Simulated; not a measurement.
# ZnO2: energy over volume and cell shape, part 2 of 2

A grid of calculations on ZnO2 (Pa-3, No. 205; 12 atoms in the cell), to see where the energy is lowest and how it rises around there.

DFT LDA, scalar-relativistic, plane waves, PAW. The steps go on from the part before.

**8. Grid point (9.045 Å³, 0.834)**

File input.yaml:

```yaml
crystal:
  lattice:
    - [4.7873442671, -0.2811314533, -0.2811314533]
    - [-0.2811314533, 4.7873442671, -0.2811314533]
    - [-0.2811314533, -0.2811314533, 4.7873442671]
  atoms:
    - { symbol: Zn, position: [0.0, 0.5, 0.5] }
    - { symbol: Zn, position: [0.5, 0.5, 0.0] }
    - { symbol: Zn, position: [0.5, 0.0, 0.5] }
    - { symbol: Zn, position: [0.0, 0.0, 0.0] }
    - { symbol: O, position: [0.4124106084, 0.0875893916, 0.9124106084] }
    - { symbol: O, position: [0.0875893916, 0.9124106084, 0.4124106084] }
    - { symbol: O, position: [0.9124106084, 0.4124106084, 0.0875893916] }
    - { symbol: O, position: [0.5875893916, 0.5875893916, 0.5875893916] }
    - { symbol: O, position: [0.4124106084, 0.4124106084, 0.4124106084] }
    - { symbol: O, position: [0.0875893916, 0.5875893916, 0.9124106084] }
    - { symbol: O, position: [0.9124106084, 0.0875893916, 0.5875893916] }
    - { symbol: O, position: [0.5875893916, 0.9124106084, 0.0875893916] }
basis:
  ecutwfc: 520.0
kpoints:
  mp_grid: { grid: [6, 6, 6] }
hamiltonian:
  xc: lda
  pseudopotentials: { kind: paw, paw: { folder: soft_1 } }
scf:
  occupations: { method: gaussian, width: 0.05 }
output:
  forces: true
  stress: true
  eigenvalues: true
```

Launch:

```
$ dft run input.yaml --threads 4 --pin off --max-ram 8192MiB --backend cpu --events-out ev --progress --plain --runs-dir out
```

The program printed, shortened:

```text
Warning: <dir> the record states the generating functional pbe (its physics header spells it `PBE`), which answers neither for hamiltonian.xc's functional nor for the lda family's — results may be inconsistent (PPs are generated against a specific XC)
[...]
Warning: RAYON_NUM_THREADS=4 ignored (pool sized by the plan → 4); use --threads N
[...]
Pseudopotentials: kind: paw
Pseudopotential: Zn, paw, valence charge 12, recommended cutoff 420 eV (normal), <dir>
Pseudopotential: O, paw, valence charge 6, recommended cutoff 420 eV (normal), <dir>
Functional definition: SPW92
[...]
  atom   2  Zn     0.00000000     0.00000000    -0.00000000
  atom   3  Zn    -0.00000000     0.00000000    -0.00000000
  atom   4  Zn     0.00000000     0.00000000     0.00000000
  atom   5  O      0.16363510    -1.48781872     0.26407856
  atom   6  O     -1.48781872     0.26407856     0.16363510
  atom   7  O      0.26407856     0.16363510    -1.48781872
  atom   8  O      4.27829783     4.27829783     4.27829783
[...]
--- Stress (GPa, compression-positive) ---
        6.172343      14.883694      14.883695
       14.883695       6.172343      14.883694
       14.883694      14.883695       6.172343
  P = ⅓ Tr σ = 6.1723 GPa (61.723 kbar)
--- Band table (eV; the first three rows and the last of 40) ---
[...]
```

Run time: 8.7 s. Hardware: 4 threads of Arm Neoverse V1, shared host; peak memory 0.64 GiB.

On the map this point reads 157 meV/atom.

**9. The run at (9.229 Å³, 1.046)**

Changes to input.yaml since step 8:

```diff
@@ -2,5 +2,5 @@
   lattice:
-    - [4.7873442671, -0.2811314533, -0.2811314533]
-    - [-0.2811314533, 4.7873442671, -0.2811314533]
-    - [-0.2811314533, -0.2811314533, 4.7873442671]
+    - [4.8034197102, 0.0733165982, 0.0733165982]
+    - [0.0733165982, 4.8034197102, 0.0733165982]
+    - [0.0733165982, 0.0733165982, 4.8034197102]
   atoms:
```

Launch:

```
$ dft run input.yaml --threads 4 --pin off --max-ram 8192MiB --backend cpu --events-out ev --progress --plain --runs-dir out
```

The program printed, shortened:

```text
[...]
SCF converged after 10 iterations
Free energy (F): -17416.410677 eV
[...]
E sigma→0 (E₀):  -17416.410677 eV
Fermi energy:    10.226462 eV
[...]
--- Forces (eV/Å), atoms counted from 1 ---
  atom   1  Zn    -0.00000000     0.00000000    -0.00000000
  atom   2  Zn    -0.00000000    -0.00000000     0.00000000
  atom   3  Zn    -0.00000000    -0.00000000     0.00000000
[...]
  atom   5  O     -0.13140122     0.35237810    -0.15028576
  atom   6  O      0.35237810    -0.15028576    -0.13140122
  atom   7  O     -0.15028576    -0.13140122     0.35237810
  atom   8  O     -0.52527450    -0.52527450    -0.52527450
[...]
--- Stress (GPa, compression-positive) ---
        0.130257      -3.548835      -3.548835
       -3.548835       0.130257      -3.548835
       -3.548835      -3.548835       0.130257
  P = ⅓ Tr σ = 0.1303 GPa (1.303 kbar)
--- Band table (eV; the first three rows and the last of 40) ---
[...]
```

Run time: 8.3 s. Hardware: 4 threads of Arm Neoverse V1, shared host; peak memory 0.65 GiB.

On the map this point reads 9 meV/atom.

**10. The run at (9.414 Å³, 0.872)**

Changes to input.yaml since step 9:

```diff
@@ -2,5 +2,5 @@
   lattice:
-    - [4.8034197102, 0.0733165982, 0.0733165982]
-    - [0.0733165982, 4.8034197102, 0.0733165982]
-    - [0.0733165982, 0.0733165982, 4.8034197102]
+    - [4.8439939387, -0.2151836884, -0.2151836884]
+    - [-0.2151836884, 4.8439939387, -0.2151836884]
+    - [-0.2151836884, -0.2151836884, 4.8439939387]
   atoms:
@@ -31 +31,5 @@
   eigenvalues: true
+  write_density: true
+  write_potential: true
+  elf: true
+  volumetric_format: npy
```

Launch:

```
$ dft run input.yaml --threads 4 --pin off --max-ram 8192MiB --backend cpu --events-out ev --progress --plain --runs-dir out
```

The program printed:

```text
Warning: <dir> the record states the generating functional pbe (its physics header spells it `PBE`), which answers neither for hamiltonian.xc's functional nor for the lda family's — results may be inconsistent (PPs are generated against a specific XC)
Warning: <dir> the record states the generating functional pbe (its physics header spells it `PBE`), which answers neither for hamiltonian.xc's functional nor for the lda family's — results may be inconsistent (PPs are generated against a specific XC)
Warning: RAYON_NUM_THREADS=4 ignored (pool sized by the plan → 4); use --threads N
[... 7 set-up lines as earlier in the session ...]
Crystal: 12 atoms, lattice volume = 112.968 Å³
Basis set: ecut = 520 eV, 2997 PW (Γ)
Bands: 60, of which v1, the nominal top of the filled ones, is band 48 counted from 1 (47 counted from 0)
Symmetry: 6 space group operations
Space group: R-3 (ITA 148), of the structure as read, at distance tolerance 4.8e-5 Å
k-points: 40 of 216
[... 10 set-up lines as earlier in the session ...]
SCF iter   1: F=—  HF=-17423.826812 eV  |F-HF|=—  |Δ(HF+E_count)|=         —  Δρ=1.80e-1  dr2=2.21e1  ethr=3.10e-3  ⟨swp⟩=6.2  Hψ=9785  notcnv=0  defer=21
preconditioner: auto → Resta (q_TF=auto, 2.655 Å⁻¹)  ε∞=6.1  [insulator: Δε(μ)=1.934 eV  Ē_g=15.143 eV  σ=0.050 eV  W_gap=1.00  n_scr=32 (ndim 8)  ℏωp=34.2 eV  f_vac=0.000  D(μ)=0.00/eV (n_scr^D=0)  ε∞_Penn≈6.1]
SCF iter   2: F=—  HF=-17417.059709 eV  |F-HF|=—  |Δ(HF+E_count)|=    6.77e0  Δρ=6.37e-2  dr2=2.88e0  ethr=3.10e-3  ⟨swp⟩=3.5  Hψ=5639  notcnv=0  defer=230
SCF iter   3: F=—  HF=-17415.646664 eV  |F-HF|=—  |Δ(HF+E_count)|=    1.41e0  Δρ=3.00e-2  dr2=7.84e-1  ethr=3.00e-3  ⟨swp⟩=2.0  Hψ=4505  notcnv=0  defer=233
SCF iter   4: F=—  HF=-17415.438135 eV  |F-HF|=—  |Δ(HF+E_count)|=   2.09e-1  Δρ=1.49e-2  dr2=8.69e-2  ethr=8.16e-4  ⟨swp⟩=3.0  Hψ=4123  notcnv=0  defer=233
SCF iter   5: F=—  HF=-17415.488181 eV  |F-HF|=—  |Δ(HF+E_count)|=   5.00e-2  Δρ=3.56e-3  dr2=8.51e-3  ethr=9.05e-5  ⟨swp⟩=2.1  Hψ=4525  notcnv=0  defer=232
SCF iter   6: F=—  HF=-17415.484161 eV  |F-HF|=—  |Δ(HF+E_count)|=   4.02e-3  Δρ=1.28e-3  dr2=9.54e-4  ethr=8.86e-6  ⟨swp⟩=2.0  Hψ=3844  notcnv=0  defer=232
SCF iter   7: F=—  HF=-17415.484338 eV  |F-HF|=—  |Δ(HF+E_count)|=   1.76e-4  Δρ=5.89e-4  dr2=2.20e-4  ethr=9.94e-7  ⟨swp⟩=2.0  Hψ=3597  notcnv=0  defer=232
SCF iter   8: F=—  HF=-17415.484268 eV  |F-HF|=—  |Δ(HF+E_count)|=   6.96e-5  Δρ=1.64e-4  dr2=2.28e-5  ethr=2.29e-7  ⟨swp⟩=2.0  Hψ=3658  notcnv=0  defer=232
SCF iter   9: F=—  HF=-17415.484267 eV  |F-HF|=—  |Δ(HF+E_count)|=   1.23e-6  Δρ=2.46e-5  dr2=8.14e-7  ethr=2.37e-8  ⟨swp⟩=2.5  Hψ=3775  notcnv=0  defer=232
SCF iter  10: F=-17415.484267 eV  HF=-17415.484267 eV  |F-HF|=1.77e-8  |Δ(HF+E_count)|=   1.46e-8  Δρ=4.64e-6  dr2=3.87e-8  ethr=1.04e-10  ⟨swp⟩=17.6  Hψ=20225  notcnv=0
SCF 1 converged in 10 iterations: F = -17415.484267 eV  dr2 = 3.87e-8
SCF converged after 10 iterations
Free energy (F): -17415.484267 eV
Harris-Foulkes:  -17415.484267 eV  (|F-HF|=1.77e-8)
Internal energy: -17415.484267 eV  (E = F + TS)
E sigma→0 (E₀):  -17415.484267 eV
Fermi energy:    9.931383 eV
--- Per-component energies (eV) ---
  E_band       = 150.923842
  E_kinetic    = 1918.775025
  E_local      = -9328.840283  (includes V_loc(G=0)·N_el)
  E_nonlocal   = 3753.198159
  E_hartree    = 3393.562906
  E_xc         = -866.612256
  E_vxc        = -920.964852  (∫ρ·V_xc dr)
  E_paw        = -8522.522537  (= ΣΔE_a)
  E_vpaw       = -2058.369069  (= ΣTr[D̂ρ^β])
  E_aug_tail   = 0.002070  (compensation charges beyond the density's cutoff)
  E_ewald      = -7770.051296
  E_core_change = 7.003946  (= ΣΔE_core)
  E_smearing   = -0.000000  (= −TS)
  E_closure    = 0.000000  (closes the sum)
  Σ components = -17415.484267   (vs F -17415.484267, Δ=0.00e0)
--- Forces (eV/Å), atoms counted from 1 ---
  atom   1  Zn    -0.00000000     0.00000000     0.00000000
  atom   2  Zn     0.00000000     0.00000000    -0.00000000
  atom   3  Zn    -0.00000000     0.00000000    -0.00000000
  atom   4  Zn     0.00000000     0.00000000     0.00000000
  atom   5  O      0.26182393    -1.13861757     0.32641728
  atom   6  O     -1.13861757     0.32641728     0.26182393
  atom   7  O      0.32641728     0.26182393    -1.13861757
  atom   8  O      2.47816800     2.47816800     2.47816800
  atom   9  O     -2.47816800    -2.47816800    -2.47816800
  atom  10  O     -0.32641728    -0.26182393     1.13861757
  atom  11  O      1.13861757    -0.32641728    -0.26182393
  atom  12  O     -0.26182393     1.13861757    -0.32641728
  max |Σ_I F_I| component: 3.89e-16 eV/Å
--- Stress (GPa, compression-positive) ---
       -2.496876      10.494638      10.494638
       10.494638      -2.496876      10.494638
       10.494638      10.494638      -2.496876
  P = ⅓ Tr σ = -2.4969 GPa (-24.969 kbar)
--- Band table (eV; the first three rows and the last of 40) ---
  k-point 0: bands = ["-14.5254", "-13.1905", "-12.5347", "-12.5347", "-7.2586", "-7.2586", "-7.0961", "-5.5012", "0.6935", "0.6935", "0.8371", "1.1016", "1.7872", "1.7872", "2.1880", "2.4750", "2.4750", "2.6301", "2.7780", "2.7780", "2.9127", "2.9127", "3.2266", "3.3026", "3.3026", "3.3374", "3.3452", "3.3452", "3.4716", "3.5277", "3.5277", "3.5964", "3.5964", "3.6201", "3.7810", "3.7810", "3.9672", "4.1799", "4.1799", "4.4377", "5.4036", "5.7584", "5.7584", "8.5393", "8.5393", "8.6043", "9.2346", "9.2346", "11.3382", "11.3382", "11.4786", "11.8522", "14.9728", "15.5781", "15.9739", "15.9739", "18.4637", "18.4637", "19.2015", "19.5969"]
  k-point 1: bands = ["-14.5096", "-13.1606", "-12.5754", "-12.5253", "-7.2762", "-7.2602", "-7.1220", "-5.5190", "0.6314", "0.6998", "0.7642", "1.0519", "1.7165", "1.8067", "2.0931", "2.3331", "2.4391", "2.5164", "2.6867", "2.7366", "2.8841", "2.9635", "3.1224", "3.2250", "3.3024", "3.3311", "3.3563", "3.4668", "3.4958", "3.5568", "3.5920", "3.6096", "3.6158", "3.6855", "3.8756", "3.9700", "4.1292", "4.2589", "4.4802", "4.5790", "5.4761", "5.8706", "5.9959", "8.3423", "8.4392", "8.5543", "8.9996", "9.2183", "10.9675", "11.2898", "11.4533", "12.3697", "14.9008", "15.5017", "15.8697", "15.9863", "18.3697", "18.4723", "18.9770", "19.2839"]
  k-point 2: bands = ["-14.4774", "-13.0819", "-12.6765", "-12.5062", "-7.3157", "-7.2565", "-7.1753", "-5.5529", "0.4506", "0.5322", "0.8094", "0.9487", "1.6064", "1.9027", "1.9618", "2.1568", "2.3281", "2.4779", "2.6869", "2.7040", "2.7680", "2.9725", "3.0608", "3.1505", "3.3018", "3.3468", "3.3603", "3.4623", "3.4903", "3.5841", "3.6140", "3.6704", "3.7639", "3.8231", "3.9950", "4.0232", "4.2803", "4.3654", "4.8420", "5.2927", "5.6352", "6.4054", "6.6290", "7.6903", "8.0338", "8.4707", "8.5447", "9.1836", "10.7517", "11.1373", "11.4111", "12.9991", "14.5940", "15.4224", "15.6608", "15.9700", "17.9462", "18.3882", "18.7110", "19.0340"]
  k-point 39: bands = ["-14.4057", "-12.7607", "-12.7607", "-12.5303", "-7.5423", "-7.5423", "-7.4658", "-5.8047", "0.5950", "0.7137", "0.7137", "1.0439", "1.5927", "1.7100", "1.7100", "1.7402", "1.7402", "1.8024", "1.9491", "1.9491", "3.3280", "3.3280", "3.3616", "3.3805", "3.3805", "3.4791", "3.5217", "3.5217", "3.5646", "3.6385", "3.6385", "3.6978", "4.5947", "4.5947", "4.6371", "4.8547", "6.0067", "6.0067", "6.0231", "6.0231", "6.1266", "6.4135", "6.4135", "6.4936", "6.7060", "6.7060", "7.7546", "7.7546", "11.5965", "11.5965", "11.7888", "14.6844", "14.7849", "15.3451", "15.3451", "15.4300", "15.8094", "16.1762", "16.1762", "16.3675"]
```

Run time: 11 s. Hardware: 4 threads of Arm Neoverse V1, shared host; peak memory 0.66 GiB.

The maps below are laid out on this run's own conventional cell (a, b, c = 7.155, 7.155, 7.645 Å).

Density in a lattice plane of the grid's cell (edges 7.15 and 7.64 Å, at 0.000 of the third edge), which holds Zn and O.

Values in e/Å³, 12 rows by 12 columns:
```
 1.83  0.54  0.86  2.54  0.86  0.54  1.85  0.57  0.27  0.11  0.11  0.48
 0.11  0.16  1.16  4.61  1.16  0.16  0.14  0.45  1.16  0.37  0.09  0.09
 0.08  0.09  0.26  0.59  0.26  0.07  0.05  0.27  0.85  0.42  0.11  0.07
 1.62  0.60  0.19  0.25  0.22  0.22  0.10  0.10  0.22  0.27  0.19  0.60
 8.14  1.93  0.19  0.19  0.86  2.55  0.63  0.41  0.27  0.15  0.19  1.93
 2.52  0.70  0.10  0.14  1.17  3.64  1.65  3.64  1.17  0.14  0.10  0.70
 8.14  1.93  0.19  0.15  0.27  0.41  0.63  2.55  0.86  0.19  0.19  1.93
 1.62  0.60  0.19  0.27  0.22  0.10  0.10  0.22  0.22  0.25  0.19  0.60
 0.08  0.07  0.11  0.42  0.85  0.27  0.05  0.07  0.26  0.59  0.26  0.09
 0.11  0.09  0.09  0.37  1.16  0.45  0.14  0.16  1.16  4.61  1.16  0.16
 1.83  0.48  0.11  0.11  0.27  0.57  1.85  0.54  0.86  2.54  0.86  0.54
46.81  1.98  0.21  0.20  0.22  2.00 45.60  2.00  0.22  0.20  0.21  1.98
```
Columns run along the first of these edges and rows up along the second, over one cell in 12 and 12 even steps from the bottom left corner. Atoms in the plane (fractional): Zn at (0.50, 1.00), Zn at (0.00, 0.00), O at (1.00, 0.59), O at (1.00, 0.41).

ELF in the same plane.

Ten even steps from '0' (0.00) to '9' (0.88):
```
0011689611000110000110
1115988951111145300011
1128988982111599720001
0016999962002689830000
0001455410001478520000
5421111100000132110135
7883111136510001111388
3896111599841221111698
4773003898755896201477
8621004898777898400126
4774102698557898300377
3896111122148995111698
7883111100015631111388
5531011231000001111124
0000025874100014554100
0000038986200269999610
1100027995111289889821
1110003541111159889511
0011000011000116986110
0001132110000011231100
```
Columns run along the first of these edges and rows up along the second, over one cell in 22 and 20 even steps from the bottom left corner. Atoms in the plane (fractional): Zn at (0.50, 1.00), Zn at (0.00, 0.00), O at (1.00, 0.59), O at (1.00, 0.41).

Both are smooth fields of the valence electrons: close to the nuclei they are not physical.

Maxima of ELF outside the ion cores: 0.89 on the O–Zn line, 0.7 Å from O; 0.89 in the shell around O, 0.6 Å from O; 0.88 beside O, off the lines to its neighbours, 0.6 Å from O.

That is 87 meV/atom from the zero.

**11. Point (9.783 Å³, 1.046)**

Changes to input.yaml since step 10:

```diff
@@ -2,5 +2,5 @@
   lattice:
-    - [4.8439939387, -0.2151836884, -0.2151836884]
-    - [-0.2151836884, 4.8439939387, -0.2151836884]
-    - [-0.2151836884, -0.2151836884, 4.8439939387]
+    - [4.8976147105, 0.0747543358, 0.0747543358]
+    - [0.0747543358, 4.8976147105, 0.0747543358]
+    - [0.0747543358, 0.0747543358, 4.8976147105]
   atoms:
```

Launch:

```
$ dft run input.yaml --threads 4 --pin off --max-ram 8192MiB --backend cpu --events-out ev --progress --plain --runs-dir out
```

The program printed, shortened:

```text
[...]
SCF converged after 10 iterations
Free energy (F): -17416.202293 eV
[...]
E sigma→0 (E₀):  -17416.202293 eV
Fermi energy:    9.132559 eV
[...]
--- Forces (eV/Å), atoms counted from 1 ---
  atom   1  Zn     0.00000000    -0.00000000     0.00000000
  atom   2  Zn     0.00000000     0.00000000     0.00000000
  atom   3  Zn     0.00000000    -0.00000000     0.00000000
[...]
  atom   5  O      0.10878581     0.08170759     0.08836920
  atom   6  O      0.08170759     0.08836920     0.10878581
  atom   7  O      0.08836920     0.10878581     0.08170759
  atom   8  O     -0.64670772    -0.64670772    -0.64670772
[...]
--- Stress (GPa, compression-positive) ---
       -9.646761      -3.219711      -3.219711
       -3.219711      -9.646761      -3.219711
       -3.219711      -3.219711      -9.646761
  P = ⅓ Tr σ = -9.6468 GPa (-96.468 kbar)
--- Band table (eV; the first three rows and the last of 40) ---
[...]
```

Run time: 11 s. Hardware: 4 threads of Arm Neoverse V1, shared host; peak memory 0.68 GiB.

The maps below are laid out on this run's own conventional cell (a, b, c = 6.821, 6.821, 8.742 Å).

Density in a lattice plane of the grid's cell (edges 6.82 and 8.74 Å, at 0.000 of the third edge), which holds Zn and O.

Ten even steps from '0' (0.04 e/Å³) to '9' (46.81 e/Å³):
```
100000000100000000
000000000000000000
000000000000000000
000000000000000000
000000000000000000
000000000000000000
000000000000000000
100000000000000000
000000000000000000
000000000000000000
000000000000000000
100000000000000000
000000000000000000
000000000000000000
000000000000000000
000000000000000000
000000000000000000
000000000000000000
100000000100000000
920000002920000002
```
Columns run along the first of these edges and rows up along the second, over one cell in 18 and 20 even steps from the bottom left corner. Atoms in the plane (fractional): Zn at (0.50, 1.00), Zn at (0.00, 0.00), O at (0.00, 0.59), O at (1.00, 0.41).

ELF in the same plane.

Ten even steps from '0' (0.00) to '9' (0.87):
```
001477410001100010
113988931112420011
016988961038972000
004899840048994000
000233200026862000
321011100002211012
786111134100111168
499211699411111299
587104997547720278
751005997879950015
587202774579940178
499211111499611299
786111100143111168
321011220000111012
000026862000233200
000049984004899840
000027983016988961
111002421113988931
001000110001477410
001111110001111110
```
Columns run along the first of these edges and rows up along the second, over one cell in 18 and 20 even steps from the bottom left corner. Atoms in the plane (fractional): Zn at (0.50, 1.00), Zn at (0.00, 0.00), O at (0.00, 0.59), O at (1.00, 0.41).

Both are smooth fields of the valence electrons: close to the nuclei they are not physical.

The highest ELF values outside the cores: 0.89 on the O–Zn line, 0.7 Å from O; 0.89 in the shell around O, 0.6 Å from O; 0.88 beside O, off the lines to its neighbours, 0.6 Å from O.

On the map this point reads 27 meV/atom.

**12. Energy over the grid**

81 points were computed. Energies in meV/atom, from the relaxed crystal:

```tsv
length along [111] over the lengths across it, relative to the cubic cell ↓, volume per atom (Å³) →	8.491	8.676	8.860	9.045	9.229	9.414	9.598	9.783	9.968
1.200	189	169	154	144	140	140	144	152	163
1.146	127	107	93	85	82	83	88	96	108
1.095	80	61	48	40	37	39	44	53	66
1.046	51	32	19	12	9	11	17	27	39
1.000	41	22	10	2	0	2	8	18	31
0.956	51	32	19	12	10	11	17	27	40
0.913	81	62	49	41	38	40	45	54	66
0.872	132	112	98	89	86	87	91	100	111
0.834	203	181	166	157	152	152	155	163	173
```

The band gap on the k-mesh (eV) at each point:

```
length along [111] over the lengths across it, relative to the cubic cell ↓, volume per atom (Å³) →  8.491  8.676  8.860  9.045  9.229  9.414  9.598  9.783  9.968
                                                                                              1.200   0.00   0.00   0.00   0.00   0.00   0.00   0.00   0.00   0.00
                                                                                              1.146   0.41   0.38   0.34   0.32   0.29   0.26   0.24   0.21   0.19
                                                                                              1.095   1.21   1.17   1.12   1.08   1.04   1.00   0.96   0.92   0.88
                                                                                              1.046   2.01   1.95   1.89   1.83   1.77   1.72   1.66   1.61   1.56
                                                                                              1.000   2.64   2.56   2.48   2.41   2.34   2.27   2.20   2.13   2.07
                                                                                              0.956   2.41   2.33   2.26   2.19   2.12   2.06   2.00   1.94   1.88
                                                                                              0.913   2.08   2.01   1.95   1.88   1.82   1.76   1.70   1.64   1.58
                                                                                              0.872   1.70   1.63   1.57   1.51   1.45   1.40   1.34   1.29   1.24
                                                                                              0.834   1.29   1.23   1.17   1.11   1.06   1.01   0.96   0.91   0.86
```

**13. Summary of results**

This closing draws on all 2 parts.

| quantity | value |
| --- | --- |
| lowest point | (9.229 Å³, 1.000), 0 meV/atom |
| highest computed point | (8.491 Å³, 0.834), 203 meV/atom above the lowest |
| band gap on the k-mesh (eV) | 0.00 at (8.491 Å³, 1.200) to 2.64 at (8.491 Å³, 1.000); 2.34 at the lowest point |
| time for all points | 11 min on 4 threads, shared host |

The lowest computed point is at (9.229 Å³, 1.000), which is the relaxed crystal itself. The grid shows no other well, apart from its symmetry copies. The highest computed point, (8.491 Å³, 0.834), lies 203 meV/atom above the lowest. Round the minimum the two coordinates are nearly uncoupled. The gap closes in part of the range. With the other coordinates free, the energies away from the reference would be the same or lower. Spin polarisation is off in the runs that give these values; a magnetic solution could lie lower.

These are semilocal Kohn-Sham gaps, which aren't the measured quantity. Such gaps usually fall short of the measured ones.
